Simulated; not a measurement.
# HfI3: a trial structure relaxed, part 2 of 3

Where does this trial cell of HfI3 go when cell and atoms are let free?

DFT PBE, scalar-relativistic, plane waves, PAW.

## 4. Coarse relaxation, continued

The end of the coarse run is made exact in the group found at a tolerance of 0.06 Å and reduced to its primitive cell.

Input file input.yaml:

```yaml
crystal:
  lattice:
    - [-2.6203828519, 2.6203828519, 4.1771442439]
    - [2.6203828519, -2.6203828519, 4.1771442439]
    - [2.6203828519, 2.6203828519, -4.1771442439]
  atoms:
    - { symbol: Hf, position: [0.0, 0.0, 0.0] }
    - { symbol: I, position: [0.75, 0.25, 0.5] }
    - { symbol: I, position: [0.25, 0.75, 0.5] }
    - { symbol: I, position: [0.5, 0.5, 0.0] }
basis:
  ecutwfc: 420
kpoints:
  mp_grid: { grid: [6, 6, 6] }
hamiltonian:
  xc: pbe
scf:
  occupations: { method: gaussian, width: 0.1 }
  lower_state_search: "off"
output:
  forces: true
  stress: true
  eigenvalues: true
relax:
  adjacent_minimum: "off"
  f_tol: 0.04
  max_steps: 70
  cell: { stress_tol: 0.4 }
```

Command:

```console
> dft run input.yaml --threads 1 --pin off --max-ram 2048MiB --backend cpu --events-out ev --progress --plain --runs-dir out
```

The log of the run (excerpt; [...] marks lines left out):

```text
[...]
relax step   2: F+E_penalty+E_count = -38259.16551554 eV  Δ(F+E_penalty+E_count) = -3.281e-8 eV  max|allowed force component| = 3.686e-18 eV/Å  Δτ_max = 0.0000 Å  P = -0.004 GPa  Ω = 114.728 Å³  stress off target by 3.34e-1 GPa  SCF on the basis re-selected at this cell (its energy is not [...]
SCF converged after 5 iterations
Free energy (F): -38259.165516 eV
[...]
E sigma→0 (E₀):  -38259.156557 eV
[...]
  cell:  # Å, volume = 114.7279 Å³
    - [-2.6203828519, 2.6203828519, 4.1771442439]
    - [2.6203828519, -2.6203828519, 4.1771442439]
    - [2.6203828519, 2.6203828519, -4.1771442439]
  atoms:
    - { symbol: Hf, position: [0.0, 0.0, 0.0] }
    - { symbol: I, position: [0.75, 0.25000000000000006, 0.5] }
    - { symbol: I, position: [0.25000000000000006, 0.75, 0.5] }
    - { symbol: I, position: [0.5, 0.5, 0.0] }
```

Run time: 8.4 s. Hardware: 1 thread of AMD EPYC 9R45 (Zen 5), shared host; peak memory 0.51 GiB.

## 5. Final relaxation

The end of the coarse run is made exact in the group found at a tolerance of 0.06 Å and reduced to its primitive cell.

input.yaml, as its differences from that of step 4:

```diff
@@ -13,3 +13,3 @@
 kpoints:
-  mp_grid: { grid: [6, 6, 6] }
+  mp_grid: { grid: [12, 12, 12] }
 hamiltonian:
@@ -18,3 +18,2 @@
   occupations: { method: gaussian, width: 0.1 }
-  lower_state_search: "off"
 output:
@@ -23,6 +22,10 @@
   eigenvalues: true
+  write_density: true
+  write_potential: true
+  elf: true
+  volumetric_format: npy
 relax:
   adjacent_minimum: "off"
-  f_tol: 0.04
-  max_steps: 70
-  cell: { stress_tol: 0.4 }
+  f_tol: 0.01
+  max_steps: 80
+  cell: { stress_tol: 0.05 }
```

Command:

```console
> dft run input.yaml --threads 1 --pin off --max-ram 2048MiB --backend cpu --events-out ev --progress --plain --runs-dir out
```

The log of the run:

```text
Warning: RAYON_NUM_THREADS=1 ignored (pool sized by the plan → 1); use --threads N
Engine: dft, x86_64-unknown-linux-gnu
Pseudopotentials: kind: paw
Pseudopotential: Hf, paw, valence charge 26, recommended cutoff 420 eV (normal), Hf.paw
Pseudopotential: I, paw, valence charge 17, recommended cutoff 420 eV (normal), I.paw
Functional definition: PBE
  parameter kappa = 0.804
  parameter beta = 0.06672455060314922
  exchange = pbe_x(kappa = kappa, mu = beta*pi^2/3)
  correlation = pbe_c(beta = beta)
Crystal: 4 atoms, lattice volume = 114.728 Å³
Basis set: ecut = 420 eV, 2285 PW (Γ), exchange–correlation on 80×80×80 points (8 copies of the dense FFT grid, shifted against one another)
Bands: 47, of which v1, the nominal top of the filled ones, is band 39 counted from 1 (38 counted from 0)
Symmetry: 16 space group operations
Space group: I4/mmm (ITA 139), of the structure as read, at distance tolerance 4.9e-5 Å
k-points: 163 of 1728
Non-local potential: Hf, projectors of the file, l = 0: 3, l = 1: 2, l = 2: 2, l = 3: 3
Non-local potential: I, projectors of the file, l = 0: 2, l = 1: 2, l = 2: 2, l = 3: 2
PAW form: soft (Blöchl's): semilocal exchange-correlation on the pseudo side does not see the compensation charge
PAW one-centre angular grid: Hf, 590 points (default); XC on 64 Gauss nodes
PAW one-centre angular grid: I, 590 points (default); XC on 64 Gauss nodes
Initial density: superposition of atomic densities (neutral atoms: chi_scale 0, normalization atom), corrected by the library's trained network
Initial wavefunctions: pseudopotential atomic-orbital guess
Functional: x = pbe(κ = 0.804, μ = 0.2195149727645171), c = pbe(β = 0.06672455060314922)
SCF iter   1: F=—  HF=-38259.183012 eV  |F-HF|=—  |Δ(HF+E_count)|=         —  Δρ=6.89e-3  dr2=1.05e-1  ethr=1.77e-3  ⟨swp⟩=8.0  Hψ=30110  notcnv=0
preconditioner: auto → Kerker (q_TF=auto, 2.553 Å⁻¹)  [metal: Δε(μ)=0.004 eV  Ē_g=11.365 eV  σ=0.100 eV  W_gap=0.02  n_scr=26 (ndim 8)  ℏωp=21.6 eV  f_vac=0.000  D(μ)=3.55/eV (n_scr^D=22)]
SCF iter   2: F=—  HF=-38259.167918 eV  |F-HF|=—  |Δ(HF+E_count)|=   1.51e-2  Δρ=3.69e-3  dr2=2.39e-2  ethr=1.37e-4  ⟨swp⟩=2.0  Hψ=10542  notcnv=0  defer=4
SCF iter   3: F=—  HF=-38259.165382 eV  |F-HF|=—  |Δ(HF+E_count)|=   2.54e-3  Δρ=1.05e-3  dr2=1.86e-3  ethr=3.11e-5  ⟨swp⟩=2.0  Hψ=10305  notcnv=0  defer=4
SCF iter   4: F=—  HF=-38259.164722 eV  |F-HF|=—  |Δ(HF+E_count)|=   6.59e-4  Δρ=6.22e-4  dr2=5.98e-4  ethr=2.41e-6  ⟨swp⟩=2.0  Hψ=13565  notcnv=0  defer=4
SCF iter   5: F=—  HF=-38259.164661 eV  |F-HF|=—  |Δ(HF+E_count)|=   6.10e-5  Δρ=1.92e-4  dr2=4.76e-5  ethr=7.76e-7  ⟨swp⟩=2.0  Hψ=10924  notcnv=0  defer=4
SCF iter   6: F=—  HF=-38259.164677 eV  |F-HF|=—  |Δ(HF+E_count)|=   1.52e-5  Δρ=6.61e-5  dr2=6.33e-6  ethr=6.18e-8  ⟨swp⟩=2.0  Hψ=13525  notcnv=0  defer=4
SCF iter   7: F=—  HF=-38259.164678 eV  |F-HF|=—  |Δ(HF+E_count)|=   1.38e-6  Δρ=1.55e-5  dr2=4.14e-7  ethr=8.22e-9  ⟨swp⟩=2.0  Hψ=13516  notcnv=0  defer=4
SCF iter   8: F=—  HF=-38259.164678 eV  |F-HF|=—  |Δ(HF+E_count)|=   1.44e-7  Δρ=6.31e-6  dr2=7.22e-8  ethr=1.30e-10  ⟨swp⟩=15.0  Hψ=56520  notcnv=0
SCF iter   9: F=-38259.164678 eV  HF=-38259.164678 eV  |F-HF|=2.04e-9  |Δ(HF+E_count)|=   5.86e-9  Δρ=2.04e-6  dr2=8.70e-9  ethr=9.38e-11  ⟨swp⟩=8.3  Hψ=47093  notcnv=0
SCF 1 converged in 9 iterations: F = -38259.164678 eV  dr2 = 8.70e-9
relax step   1: F+E_penalty+E_count = -38259.16467811 eV  Δ(F+E_penalty+E_count) = +0.000e0 eV  max|allowed force component| = 3.686e-18 eV/Å  Δτ_max = 0.0000 Å  P = -0.022 GPa  Ω = 114.728 Å³  (9 SCF iters, dr2 threshold 1.00e-7 eV, accepted)
Crystal: 4 atoms, lattice volume = 114.633 Å³
Basis set: ecut = 420 eV, 2253 PW (Γ), exchange–correlation on 80×80×80 points (8 copies of the dense FFT grid, shifted against one another)
Initial density: handed on by an earlier stage of this run
Initial wavefunctions: those handed on with the density
iter 1 solved again at ethr=2.67e-7 eV; its pass at ethr=3.10e-3 eV (dr2=2.06e-4 eV) is discarded
SCF iter   1: F=—  HF=-38259.165614 eV  |F-HF|=—  |Δ(HF+E_count)|=         —  Δρ=3.09e-4  dr2=1.81e-4  ethr=2.67e-7  ⟨swp⟩=3.0  Hψ=38471  notcnv=0
preconditioner: auto → Kerker (q_TF=auto, 2.553 Å⁻¹)  [metal: Δε(μ)=0.009 eV  Ē_g=11.379 eV  σ=0.100 eV  W_gap=0.05  n_scr=26 (ndim 8)  ℏωp=21.7 eV  f_vac=0.000  D(μ)=3.47/eV (n_scr^D=22)]
SCF iter   2: F=—  HF=-38259.165591 eV  |F-HF|=—  |Δ(HF+E_count)|=   2.38e-5  Δρ=1.59e-4  dr2=3.82e-5  ethr=2.36e-7  ⟨swp⟩=1.4  Hψ=7815  notcnv=0
SCF iter   3: F=—  HF=-38259.165582 eV  |F-HF|=—  |Δ(HF+E_count)|=   8.54e-6  Δρ=4.48e-5  dr2=3.26e-6  ethr=4.96e-8  ⟨swp⟩=2.0  Hψ=10699  notcnv=0
SCF iter   4: F=—  HF=-38259.165581 eV  |F-HF|=—  |Δ(HF+E_count)|=   1.12e-6  Δρ=2.93e-5  dr2=1.61e-6  ethr=4.23e-9  ⟨swp⟩=2.1  Hψ=13972  notcnv=0
SCF iter   5: F=—  HF=-38259.165581 eV  |F-HF|=—  |Δ(HF+E_count)|=   2.10e-8  Δρ=1.00e-5  dr2=2.49e-7  ethr=2.09e-9  ⟨swp⟩=2.0  Hψ=10304  notcnv=0
SCF iter   6: F=-38259.165581 eV  HF=-38259.165581 eV  |F-HF|=1.41e-8  |Δ(HF+E_count)|=   1.79e-9  Δρ=3.35e-6  dr2=2.62e-8  ethr=1.99e-10  ⟨swp⟩=10.1  Hψ=51299  notcnv=0
SCF 2 converged in 6 iterations: F = -38259.165581 eV  dr2 = 2.62e-8
relax step   2: F+E_penalty+E_count = -38259.16558082 eV  Δ(F+E_penalty+E_count) = -9.027e-4 eV  max|allowed force component| = 3.253e-18 eV/Å  Δτ_max = 0.0000 Å  P = -0.001 GPa  Ω = 114.633 Å³  energy of the carried Pulay correction = +1.405e-5 eV  (6 SCF iters, dr2 threshold 1.53e-7 eV, accepted)
Crystal: 4 atoms, lattice volume = 114.941 Å³
Basis set: ecut = 420 eV, 2237 PW (Γ), exchange–correlation on 80×80×80 points (8 copies of the dense FFT grid, shifted against one another)
iter 1 solved again at ethr=6.84e-6 eV; its pass at ethr=3.10e-3 eV (dr2=5.27e-3 eV) is discarded
SCF iter   1: F=—  HF=-38259.170564 eV  |F-HF|=—  |Δ(HF+E_count)|=         —  Δρ=2.15e-3  dr2=5.28e-3  ethr=6.84e-6  ⟨swp⟩=1.9  Hψ=43869  notcnv=0
preconditioner: auto → Kerker (q_TF=auto, 2.552 Å⁻¹)  [metal: Δε(μ)=0.004 eV  Ē_g=11.374 eV  σ=0.100 eV  W_gap=0.02  n_scr=26 (ndim 8)  ℏωp=21.6 eV  f_vac=0.000  D(μ)=3.30/eV (n_scr^D=14)]
SCF iter   2: F=—  HF=-38259.170065 eV  |F-HF|=—  |Δ(HF+E_count)|=   4.99e-4  Δρ=1.24e-3  dr2=1.92e-3  ethr=6.84e-6  ⟨swp⟩=1.1  Hψ=7671  notcnv=0
SCF iter   3: F=—  HF=-38259.169964 eV  |F-HF|=—  |Δ(HF+E_count)|=   1.00e-4  Δρ=2.39e-4  dr2=1.09e-4  ethr=2.49e-6  ⟨swp⟩=2.0  Hψ=11339  notcnv=0
SCF iter   4: F=—  HF=-38259.169949 eV  |F-HF|=—  |Δ(HF+E_count)|=   1.53e-5  Δρ=1.66e-4  dr2=4.94e-5  ethr=1.41e-7  ⟨swp⟩=2.9  Hψ=14555  notcnv=0
SCF iter   5: F=—  HF=-38259.169934 eV  |F-HF|=—  |Δ(HF+E_count)|=   1.46e-5  Δρ=7.73e-5  dr2=1.25e-5  ethr=6.41e-8  ⟨swp⟩=2.0  Hψ=11274  notcnv=0
SCF iter   6: F=—  HF=-38259.169933 eV  |F-HF|=—  |Δ(HF+E_count)|=   1.48e-6  Δρ=1.91e-5  dr2=8.57e-7  ethr=1.63e-8  ⟨swp⟩=2.0  Hψ=12457  notcnv=0
SCF iter   7: F=-38259.169933 eV  HF=-38259.169933 eV  |F-HF|=1.96e-8  |Δ(HF+E_count)|=   1.57e-7  Δρ=4.71e-6  dr2=5.22e-8  ethr=1.31e-10  ⟨swp⟩=9.7  Hψ=65997  notcnv=0
SCF 3 converged in 7 iterations: F = -38259.169933 eV  dr2 = 5.22e-8
relax step   3: F+E_penalty+E_count = -38259.16993262 eV  Δ(F+E_penalty+E_count) = -4.352e-3 eV  max|allowed force component| = 3.469e-18 eV/Å  Δτ_max = 0.0000 Å  P = -0.239 GPa  Ω = 114.941 Å³  energy of the carried Pulay correction = -2.514e-5 eV  (7 SCF iters, dr2 threshold 1.01e-7 eV, accepted)
[... 14 lines left out ...]
relax step   4: F+E_penalty+E_count = -38259.16950866 eV  Δ(F+E_penalty+E_count) = +4.240e-4 eV  max|allowed force component| = 3.903e-18 eV/Å  Δτ_max = 0.0000 Å  P = +0.779 GPa  Ω = 112.404 Å³  energy of the carried Pulay correction = +3.455e-4 eV  (8 SCF iters, dr2 threshold 2.81e-7 eV, rejected (line search))
[... 16 lines left out ...]
relax step   5: F+E_penalty+E_count = -38259.17271357 eV  Δ(F+E_penalty+E_count) = -2.781e-3 eV  max|allowed force component| = 4.770e-18 eV/Å  Δτ_max = 0.0000 Å  P = -0.063 GPa  Ω = 114.393 Å³  energy of the carried Pulay correction = +5.612e-5 eV  (11 SCF iters, accepted)
[... 13 lines left out ...]
relax step   6: F+E_penalty+E_count = -38259.17343399 eV  Δ(F+E_penalty+E_count) = -7.204e-4 eV  max|allowed force component| = 2.602e-18 eV/Å  Δτ_max = 0.0000 Å  P = +0.089 GPa  Ω = 114.002 Å³  energy of the carried Pulay correction = +1.154e-4 eV  (8 SCF iters, dr2 threshold 4.22e-8 eV, accepted)
[... 12 lines left out ...]
relax step   7: F+E_penalty+E_count = -38259.17352702 eV  Δ(F+E_penalty+E_count) = -9.303e-5 eV  max|allowed force component| = 1.735e-18 eV/Å  Δτ_max = 0.0000 Å  P = -0.003 GPa  Ω = 114.224 Å³  energy of the carried Pulay correction = +8.231e-5 eV  (7 SCF iters, dr2 threshold 4.24e-8 eV, accepted)
[... 12 lines left out ...]
relax step   8: F+E_penalty+E_count = -38259.17357912 eV  Δ(F+E_penalty+E_count) = -5.210e-5 eV  max|allowed force component| = 6.505e-19 eV/Å  Δτ_max = 0.0000 Å  P = +0.004 GPa  Ω = 114.206 Å³  energy of the carried Pulay correction = +8.535e-5 eV  (8 SCF iters, accepted)
Initial wavefunctions: pseudopotential atomic-orbital guess (no wavefunctions were taken with the density)
iter 1 solved again at ethr=1.47e-7 eV; its pass at ethr=3.10e-3 eV (dr2=1.13e-4 eV) is discarded
SCF iter   1: F=—  HF=-38259.167569 eV  |F-HF|=—  |Δ(HF+E_count)|=         —  Δρ=8.37e-4  dr2=1.80e-5  ethr=1.47e-7  ⟨swp⟩=3.4  Hψ=49949  notcnv=0
SCF iter   2: F=—  HF=-38259.171988 eV  |F-HF|=—  |Δ(HF+E_count)|=   4.42e-3  Δρ=4.25e-4  dr2=4.57e-6  ethr=2.34e-8  ⟨swp⟩=2.0  Hψ=11142  notcnv=0
SCF iter   3: F=—  HF=-38259.173492 eV  |F-HF|=—  |Δ(HF+E_count)|=   1.50e-3  Δρ=1.63e-5  dr2=4.09e-8  ethr=5.93e-9  ⟨swp⟩=2.0  Hψ=11100  notcnv=0
SCF iter   4: F=—  HF=-38259.173494 eV  |F-HF|=—  |Δ(HF+E_count)|=   1.74e-6  Δρ=3.75e-6  dr2=1.32e-8  ethr=5.31e-11  ⟨swp⟩=2.1  Hψ=14037  notcnv=0
SCF iter   5: F=—  HF=-38259.173494 eV  |F-HF|=—  |Δ(HF+E_count)|=   3.63e-8  Δρ=1.41e-6  dr2=2.58e-9  ethr=1.71e-11  ⟨swp⟩=2.0  Hψ=13619  notcnv=0
SCF iter   6: F=—  HF=-38259.173494 eV  |F-HF|=—  |Δ(HF+E_count)|=   1.55e-9  Δρ=5.85e-7  dr2=5.37e-10  ethr=3.35e-12  ⟨swp⟩=2.0  Hψ=13976  notcnv=0
SCF iter   7: F=-38259.173494 eV  HF=-38259.173494 eV  |F-HF|=0.00e0  |Δ(HF+E_count)|=  1.02e-10  Δρ=1.15e-7  dr2=1.22e-11  ethr=1.00e-12  ⟨swp⟩=6.6  Hψ=45502  notcnv=0
SCF 9 converged in 7 iterations: F = -38259.173494 eV  dr2 = 1.22e-11
relax step   9: F+E_penalty+E_count = -38259.17349379 eV  Δ(F+E_penalty+E_count) = +8.533e-5 eV  max|allowed force component| = 3.253e-18 eV/Å  Δτ_max = 0.0000 Å  P = -0.001 GPa  Ω = 114.206 Å³  stress off target by 7.94e-3 GPa  SCF on the basis re-selected at this cell (its energy is not comparable with the rows above)  (7 SCF iters)
basis re-selected at this cell: Δ(F+E_penalty+E_count) = +8.533e-5 eV, ΔP = -0.005 GPa vs the last step (what re-selecting the basis moved, of the pressure what is left beyond the Pulay correction that the steps carried, after the strain that the cell walked since its last selection, with what the two solves' SCF thresholds leave and, on support functions, any second-order correction that the steps lacked; it is no measure of the basis error at this ecutwfc). This SCF's stress stands 7.94e-3 GPa from its target on what of the cell is left free (relax.cell.stress_tol is 5.00e-2 GPa) and its largest allowed force component is 3.25e-18 eV/Å (relax.f_tol is 1.00e-2 eV/Å): within both
SCF converged after 7 iterations
Free energy (F): -38259.173494 eV
Harris-Foulkes:  -38259.173494 eV  (|F-HF|=0.00e0)
Internal energy: -38259.157008 eV  (E = F + TS)
E sigma→0 (E₀):  -38259.165251 eV
Entropy (-TS):   -0.016486 eV (-4.122 meV/atom)
Fermi energy:    13.211498 eV
--- Per-component energies (eV) ---
  E_band       = -1054.878170
  E_kinetic    = 985.643202
  E_local      = -10696.919263  (includes V_loc(G=0)·N_el)
  E_nonlocal   = -1520.951995
  E_hartree    = 5319.462918
  E_xc         = -682.431070
  E_vxc        = -650.004332  (∫ρ·V_xc dr)
  E_paw        = -21369.002099  (= ΣΔE_a)
  E_vpaw       = 188.428376  (= ΣTr[D̂ρ^β])
  E_aug_tail   = -0.000062  (compensation charges beyond the density's cutoff)
  E_ewald      = -10294.958639
  E_smearing   = -0.016486  (= −TS)
  E_closure    = 0.000000  (closes the sum)
  Σ components = -38259.173494   (vs F -38259.173494, Δ=0.00e0)
--- Forces (eV/Å), atoms counted from 1 ---
  atom   1  Hf    -0.00000000     0.00000000     0.00000000
  atom   2  I      0.00000000    -0.00000000     0.00000000
  atom   3  I     -0.00000000     0.00000000     0.00000000
  atom   4  I     -0.00000000     0.00000000    -0.00000000
  max |Σ_I F_I| component: 1.73e-18 eV/Å
--- Stress (GPa, compression-positive) ---
        0.002602       0.000000       0.000000
        0.000000       0.002602       0.000000
       -0.000000       0.000000      -0.007935
  P = ⅓ Tr σ = -0.0009 GPa (-0.009 kbar)
--- Band table (eV; the first three rows and the last of 163) ---
  k-point 0: bands = ["-51.2360", "-33.3400", "-33.3397", "-33.3364", "-33.3364", "-33.3361", "-33.3361", "-33.3358", "-33.3353", "-33.3353", "-33.3350", "-32.4481", "-32.4472", "-32.4472", "-32.4424", "-32.4412", "-19.7784", "-19.7784", "-19.7781", "-2.3928", "-1.2587", "-1.2240", "-1.2240", "-1.2240", "-1.2130", "-1.2130", "-1.2126", "-0.2686", "0.9752", "7.6624", "7.6624", "7.6696", "8.5473", "8.5585", "8.5585", "10.9273", "10.9300", "10.9300", "12.4024", "12.4065", "12.8667", "14.9893", "14.9893", "14.9963", "18.4356", "18.4525", "18.4525"]
  k-point 1: bands = ["-51.2360", "-33.3399", "-33.3395", "-33.3364", "-33.3363", "-33.3362", "-33.3361", "-33.3359", "-33.3354", "-33.3353", "-33.3351", "-32.4481", "-32.4472", "-32.4472", "-32.4424", "-32.4412", "-19.7785", "-19.7785", "-19.7781", "-2.3438", "-1.2580", "-1.2241", "-1.2240", "-1.2240", "-1.2131", "-1.2129", "-1.2126", "-0.3039", "0.9156", "7.4814", "7.4880", "7.8119", "8.5002", "8.7846", "8.7972", "10.5070", "10.9163", "10.9189", "12.4381", "12.6453", "13.3359", "14.9624", "15.0332", "15.0389", "17.7523", "18.3001", "18.3185"]
  k-point 2: bands = ["-51.2360", "-33.3399", "-33.3391", "-33.3366", "-33.3364", "-33.3362", "-33.3360", "-33.3360", "-33.3355", "-33.3353", "-33.3352", "-32.4481", "-32.4472", "-32.4472", "-32.4424", "-32.4412", "-19.7789", "-19.7786", "-19.7782", "-2.1999", "-1.2560", "-1.2241", "-1.2241", "-1.2240", "-1.2132", "-1.2129", "-1.2125", "-0.3973", "0.7427", "7.1794", "7.1850", "8.2416", "8.3245", "9.2304", "9.2462", "9.8841", "10.9152", "10.9171", "12.5371", "13.2125", "14.1734", "14.8679", "15.1156", "15.1180", "16.7340", "17.9947", "18.0161"]
  k-point 162: bands = ["-51.2360", "-33.3396", "-33.3386", "-33.3375", "-33.3361", "-33.3359", "-33.3359", "-33.3358", "-33.3358", "-33.3358", "-33.3350", "-32.4482", "-32.4472", "-32.4472", "-32.4424", "-32.4412", "-19.7800", "-19.7790", "-19.7790", "-1.2644", "-1.2417", "-1.2245", "-1.2243", "-1.2243", "-1.2126", "-1.2126", "-1.1380", "-0.7377", "-0.3928", "6.5665", "6.5665", "7.1616", "9.9263", "9.9263", "10.1752", "10.8427", "12.0590", "12.0590", "12.5218", "13.0310", "13.5248", "14.0736", "14.0736", "15.2511", "17.3799", "18.1143", "18.8027"]
--- Relaxed structure (8 steps of the walk, 7 accepted, 1 SCFs on fresh bases) ---
  F+E_penalty+E_count = -38259.17349379 eV   max|allowed force component| = 3.253e-18 eV/Å   (the final SCF, on the basis selected at the relaxed cell)
  cell:  # Å, volume = 114.2059 Å³
    - [-2.7212904840400425, 2.7212904840400425, 3.8554812674690724]
    - [2.7212904840400425, -2.7212904840400425, 3.8554812674690724]
    - [2.7212904840400425, 2.7212904840400425, -3.8554812674690724]
  atoms:
    - { symbol: Hf, position: [3.0975966447329326e-35, -1.847091894319171e-34, -1.5424539100981717e-34] }
    - { symbol: I, position: [0.7499999999999999, 0.25, 0.49999999999999994] }
    - { symbol: I, position: [0.25, 0.7499999999999999, 0.49999999999999994] }
    - { symbol: I, position: [0.49999999999999994, 0.49999999999999994, -8.066911457522638e-35] }
```

Wall time 3.7 min (1 thread of AMD EPYC 9R45 (Zen 5), shared host); peak memory 0.9 GiB.

Relaxation path:

```
step  energy from step 1 (eV/cell)  largest force component (eV/Å)  pressure (GPa)  volume (Å³)
   1                        0.0000                          0.0000           -0.02       114.73
   2                       -0.0009                          0.0000            0.00       114.63
   3                       -0.0053                          0.0000           -0.24       114.94
   4                       -0.0048                          0.0000            0.78       112.40
   5                       -0.0080                          0.0000           -0.06       114.39
   6                       -0.0088                          0.0000            0.09       114.00
   7                       -0.0088                          0.0000            0.00       114.22
   8                       -0.0089                          0.0000            0.00       114.21
   9                       -0.0088                          0.0000            0.00       114.21
```

Step 1 is the start. Step 9 repeats the geometry before it on a plane-wave basis chosen anew for that cell, so its energy need not be comparable with the rows above. Step 4 was tried and not accepted.

Lengths and angles in the start's conventional setting:

|  | before | after | change |
| --- | --- | --- | --- |
| a (Å) | 5.241 | 5.443 | +3.9 % |
| b (Å) | 5.241 | 5.443 | +3.9 % |
| c (Å) | 8.354 | 7.711 | -7.7 % |
| volume (Å³/atom) | 28.68 | 28.55 | -0.5 % |
| shortest distance (Å) | 3.351 | 3.335 | -0.5 % |
| space group (0.01 Å) | I4/mmm | Fm-3m | changed |

The run keeps the 16 symmetry operations of the start, so it could not have lowered the symmetry.

Axes a, b and c in the maps are those of this run's conventional cell (a, b, c = 7.697, 7.697, 7.711 Å).

Density in a lattice plane of the grid's cell (edges 7.70 and 7.71 Å, at 0.000 of the third edge), which holds Hf and I.

Ten even steps from ' ' (0.07 e/Å³) to '@' (35.41 e/Å³):
```
++--                  ..--..                  --
                                                
                                                
                                                
                                                
                                                
                                                
                                                
--..                  --++--                  ..
++--                ..**@@**..                --
--..                  --++--                  ..
                                                
                                                
                                                
                                                
                                                
                                                
                                                
++--                  ..--..                  --
@@**..                --++--                ..**
```
Columns run along the first of these edges and rows up along the second, over one cell in 24 and 20 even steps from the bottom left corner. Atoms in the plane (fractional): Hf at (0.00, 0.00), Hf at (0.50, 0.50), I at (0.00, 0.50), I at (0.50, 0.00).

ELF in the same plane.

Values, 12 rows by 12 columns:
```
0.78 0.42 0.11 0.12 0.53 0.63 0.49 0.63 0.53 0.12 0.11 0.42
0.17 0.11 0.12 0.07 0.11 0.53 0.70 0.53 0.11 0.07 0.12 0.11
0.20 0.12 0.07 0.07 0.07 0.12 0.20 0.12 0.07 0.07 0.07 0.12
0.70 0.53 0.11 0.07 0.12 0.11 0.17 0.11 0.12 0.07 0.11 0.53
0.49 0.63 0.53 0.12 0.11 0.42 0.78 0.42 0.11 0.12 0.53 0.63
0.78 0.49 0.70 0.20 0.17 0.78 0.75 0.78 0.17 0.20 0.70 0.49
0.49 0.63 0.53 0.12 0.11 0.42 0.78 0.42 0.11 0.12 0.53 0.63
0.70 0.53 0.11 0.07 0.12 0.11 0.17 0.11 0.12 0.07 0.11 0.53
0.20 0.12 0.07 0.07 0.07 0.12 0.20 0.12 0.07 0.07 0.07 0.12
0.17 0.11 0.12 0.07 0.11 0.53 0.70 0.53 0.11 0.07 0.12 0.11
0.78 0.42 0.11 0.12 0.53 0.63 0.49 0.63 0.53 0.12 0.11 0.42
0.75 0.78 0.17 0.20 0.70 0.49 0.78 0.49 0.70 0.20 0.17 0.78
```
Columns run along the first of these edges and rows up along the second, over one cell in 12 and 12 even steps from the bottom left corner. Atoms in the plane (fractional): Hf at (0.00, 0.00), Hf at (0.50, 0.50), I at (0.00, 0.50), I at (0.50, 0.00).

Both are smooth fields of the valence electrons: close to the nuclei they are not physical.

Maxima of ELF outside the ion cores: 0.82 beside I, off the lines to its neighbours, 1.3 Å from I.

(Continued in part 3 of 3.)
